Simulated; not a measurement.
# GeH4 (triplet): one geometry, many settings, part 2 of 2

Gaussian basis; the settings change from run to run. The steps go on from the part before.

## Step 10: MRCISD+Q(relaxed)(4,5)/6-31G

in.yaml

```yaml
crystal:
  periodic: [false, false, false]
  atoms:
    - {symbol: Ge, position_ang: [0.000000, 0.000000, 0.000000]}
    - {symbol: H, position_ang: [0.884324, 0.887199, 0.886047]}
    - {symbol: H, position_ang: [-0.887886, -0.884021, 0.885661]}
    - {symbol: H, position_ang: [-0.883825, 0.884513, -0.889224]}
    - {symbol: H, position_ang: [0.887387, -0.887691, -0.882484]}
basis:
  gaussian: {orbitals: 6-31G}
magnetization: {spin_polarized: false, initial_magnetization: 2}
correlation: {method: fic_mrcisd_q_relaxed, electrons: outside_noble_gas, active_space: {window: {electrons: 4, orbitals: 5}, states: [{multiplicity: 3, weights: [1, 1]}, {multiplicity: 5, weights: [1]}], root: 0}}
scf: {lower_state_search: full}
```

Launch:

```
$ dft run in.yaml --threads 1 --pin off --events-out ev --progress --plain --max-ram 2393MiB
```

Output:

```text
Functional definition: HF
  name "HF"
  cite "Fock, Z. Phys. 61, 126 (1930) doi:10.1007/BF01340294"
  parent pbe
  exchange = exact_x
  correlation = 0
682 factors; integrals over basis functions are off by at most 3.4e-8 eV
mean field evaluation 1: about -56515.7891 eV, gradient 1.2e1 eV
mean field evaluation 2: about -56515.8531 eV, gradient 1.2e1 eV
mean field evaluation 4: about -56516.9140 eV, gradient 1.9e0 eV
mean field evaluation 8: about -56517.0747 eV, gradient 9.0e-1 eV
mean field evaluation 16: about -56517.1230 eV, gradient 2.4e-3 eV
mean field evaluation 32: about -56517.2567 eV, gradient 1.2e0 eV
mean field evaluation 64: about -56517.1230 eV, gradient 1.4e-5 eV
mean field evaluation 96: about -56516.3736 eV, gradient 8.0e-4 eV
mean field evaluation 128: about -56516.4629 eV, gradient 1.0e0 eV
mean field evaluation 160: about -56516.8267 eV, gradient 4.0e0 eV
mean field evaluation 192: about -56516.1757 eV, gradient 1.2e1 eV
mean field evaluation 224: about -56517.1220 eV, gradient 3.3e-1 eV
mean field evaluation 256: about -56516.3736 eV, gradient 2.7e-3 eV
mean field evaluation 288: about -56517.1230 eV, gradient 2.1e-4 eV
mean field evaluation 320: about -56517.8474 eV, gradient 4.1e-1 eV
mean field evaluation 352: about -56516.3279 eV, gradient 5.7e-1 eV
mean field evaluation 384: about -56517.1230 eV, gradient 9.8e-3 eV
mean field -56517.86552978 eV, -2076.9932490341 hartree, gradient 8.6e-6 eV, S^2 2.000000; 25 other end points of the search recorded, 0 dependent functions left out
reference -56517.12300839 eV, -2076.9659618764 hartree; 19, 17 occupied and 18, 20 virtual orbitals, 682 factors
state -56518.18680997 eV, -2077.0050558634 hartree
state -56518.05620814 eV, -2077.0002563348 hartree
contracted CI cycle   1: correlation 0.00000000 eV, 0.0000000000 hartree, residual 9.18e0 eV
contracted CI cycle   2: correlation -1.69398672 eV, -0.0622528636 hartree, residual 2.26e0 eV
contracted CI cycle   3: correlation -1.80718332 eV, -0.0664127620 hartree, residual 7.99e-1 eV
contracted CI cycle   4: correlation -1.82321804 eV, -0.0670020273 hartree, residual 3.18e-1 eV
contracted CI cycle   5: correlation -1.82695791 eV, -0.0671394649 hartree, residual 2.16e-1 eV
contracted CI cycle   6: correlation -1.82924282 eV, -0.0672234337 hartree, residual 2.00e-1 eV
contracted CI cycle   7: correlation -1.83072265 eV, -0.0672778165 hartree, residual 1.23e-1 eV
contracted CI cycle   8: correlation -1.83120002 eV, -0.0672953594 hartree, residual 6.86e-2 eV
contracted CI cycle   9: correlation -1.83135844 eV, -0.0673011815 hartree, residual 3.86e-2 eV
contracted CI cycle  10: correlation -1.83141103 eV, -0.0673031139 hartree, residual 2.11e-2 eV
contracted CI cycle  11: correlation -1.83142451 eV, -0.0673036092 hartree, residual 1.04e-2 eV
contracted CI cycle  12: correlation -1.83142824 eV, -0.0673037465 hartree, residual 5.79e-3 eV
contracted CI cycle  13: correlation -1.83142930 eV, -0.0673037854 hartree, residual 2.80e-3 eV
contracted CI cycle  14: correlation -1.83142954 eV, -0.0673037941 hartree, residual 1.45e-3 eV
contracted CI cycle  15: correlation -1.83142960 eV, -0.0673037963 hartree, residual 7.22e-4 eV
contracted CI cycle  16: correlation -1.83142961 eV, -0.0673037968 hartree, residual 3.16e-4 eV
state -56518.18680997 eV, -2077.0050558634 hartree; corrected -56520.12971606 eV, -2077.0764563454 hartree
contracted CI cycle   1: correlation 0.00000000 eV, 0.0000000000 hartree, residual 9.23e0 eV
contracted CI cycle   2: correlation -1.72984765 eV, -0.0635707287 hartree, residual 2.16e0 eV
contracted CI cycle   3: correlation -1.83661061 eV, -0.0674941951 hartree, residual 7.61e-1 eV
contracted CI cycle   4: correlation -1.85074901 eV, -0.0680137716 hartree, residual 3.06e-1 eV
contracted CI cycle   5: correlation -1.85336690 eV, -0.0681099774 hartree, residual 1.55e-1 eV
contracted CI cycle   6: correlation -1.85414752 eV, -0.0681386645 hartree, residual 9.29e-2 eV
contracted CI cycle   7: correlation -1.85436970 eV, -0.0681468296 hartree, residual 3.82e-2 eV
contracted CI cycle   8: correlation -1.85441027 eV, -0.0681483204 hartree, residual 1.95e-2 eV
contracted CI cycle   9: correlation -1.85441993 eV, -0.0681486754 hartree, residual 9.72e-3 eV
contracted CI cycle  10: correlation -1.85442257 eV, -0.0681487724 hartree, residual 4.81e-3 eV
contracted CI cycle  11: correlation -1.85442316 eV, -0.0681487941 hartree, residual 2.05e-3 eV
contracted CI cycle  12: correlation -1.85442330 eV, -0.0681487993 hartree, residual 1.18e-3 eV
state -56518.05620814 eV, -2077.0002563348 hartree; corrected -56520.02442520 eV, -2077.0725869776 hartree
state -56509.71174712 eV, -2076.6936030484 hartree
contracted CI cycle   1: correlation 0.00000000 eV, 0.0000000000 hartree, residual 8.75e0 eV
contracted CI cycle   2: correlation -1.69906483 eV, -0.0624394810 hartree, residual 2.25e0 eV
contracted CI cycle   3: correlation -1.84654790 eV, -0.0678593836 hartree, residual 9.46e-1 eV
contracted CI cycle   4: correlation -1.87417434 eV, -0.0688746367 hartree, residual 4.33e-1 eV
contracted CI cycle   5: correlation -1.88103600 eV, -0.0691267981 hartree, residual 2.27e-1 eV
contracted CI cycle   6: correlation -1.88268073 eV, -0.0691872408 hartree, residual 1.05e-1 eV
contracted CI cycle   7: correlation -1.88313240 eV, -0.0692038392 hartree, residual 6.88e-2 eV
contracted CI cycle   8: correlation -1.88339694 eV, -0.0692135608 hartree, residual 6.27e-2 eV
contracted CI cycle   9: correlation -1.88357311 eV, -0.0692200349 hartree, residual 4.12e-2 eV
contracted CI cycle  10: correlation -1.88362368 eV, -0.0692218935 hartree, residual 1.95e-2 eV
contracted CI cycle  11: correlation -1.88363676 eV, -0.0692223742 hartree, residual 9.78e-3 eV
contracted CI cycle  12: correlation -1.88363976 eV, -0.0692224845 hartree, residual 4.28e-3 eV
contracted CI cycle  13: correlation -1.88364028 eV, -0.0692225035 hartree, residual 1.79e-3 eV
contracted CI cycle  14: correlation -1.88364037 eV, -0.0692225067 hartree, residual 7.30e-4 eV
state -56509.71174712 eV, -2076.6936030484 hartree; corrected -56511.75471850 eV, -2076.7686808619 hartree
Total energy: -56520.12971606 eV, -2077.0764563454 hartree
```

Run time: 10 s. Hardware: 1 thread of AMD EPYC 7R43, shared host.

From the report: 52 determinants; active occupations (of the averaged states) 1.47, 1.18, 0.68, 0.67, 0.01.

## Step 11: The runs in one table

 † marks a result that the program doubts.

```
                                                   level         correlated  functions  energy (eV)    time
                                               HF/STO-3G                            22  -55882.1228  0.33 s
      MRCISD+Q(6,6)/6-31G (excited root 2 of an average)  outside noble gas         37  -56519.9872    14 s
         NEVPT2(2,3)/6-31G (lowest root of an average) †  outside noble gas         37  -56519.4022     9 s
                                     NEVPT2(8,7)/6-31G †  outside noble gas         37  -56519.6334    19 s
                                 BCCD(T) on UHF/STO-3G †            valence         22  -55884.1588   4.3 s
                                              HF/6-31G †                            37  -56517.8655   2.9 s
                                       MP2 on UHF/STO-3G                all         22  -55883.1560  0.21 s
                                   NEVPT4(SD)(4,8)/6-31G  outside noble gas         37  -56519.9252    22 s
MRCISD+Q(relaxed)(4,5)/6-31G (lowest root of an average)  outside noble gas         37  -56520.1297    10 s
```

## Step 12: What came out

What follows sums up all 2 parts.

| quantity | value |
| --- | --- |
| runs | 9 |
| quickest | MP2 on UHF/STO-3G, 0.21 s |
| slowest | NEVPT4(SD)(4,8)/6-31G, 22 s |

What this shows: Total energies in different bases, with other cores or another treatment of relativity can't be set against each other. NEVPT4(SD)(4,8)/6-31G took 105 times as long as MP2 on UHF/STO-3G; the jobs differ in more than the method.
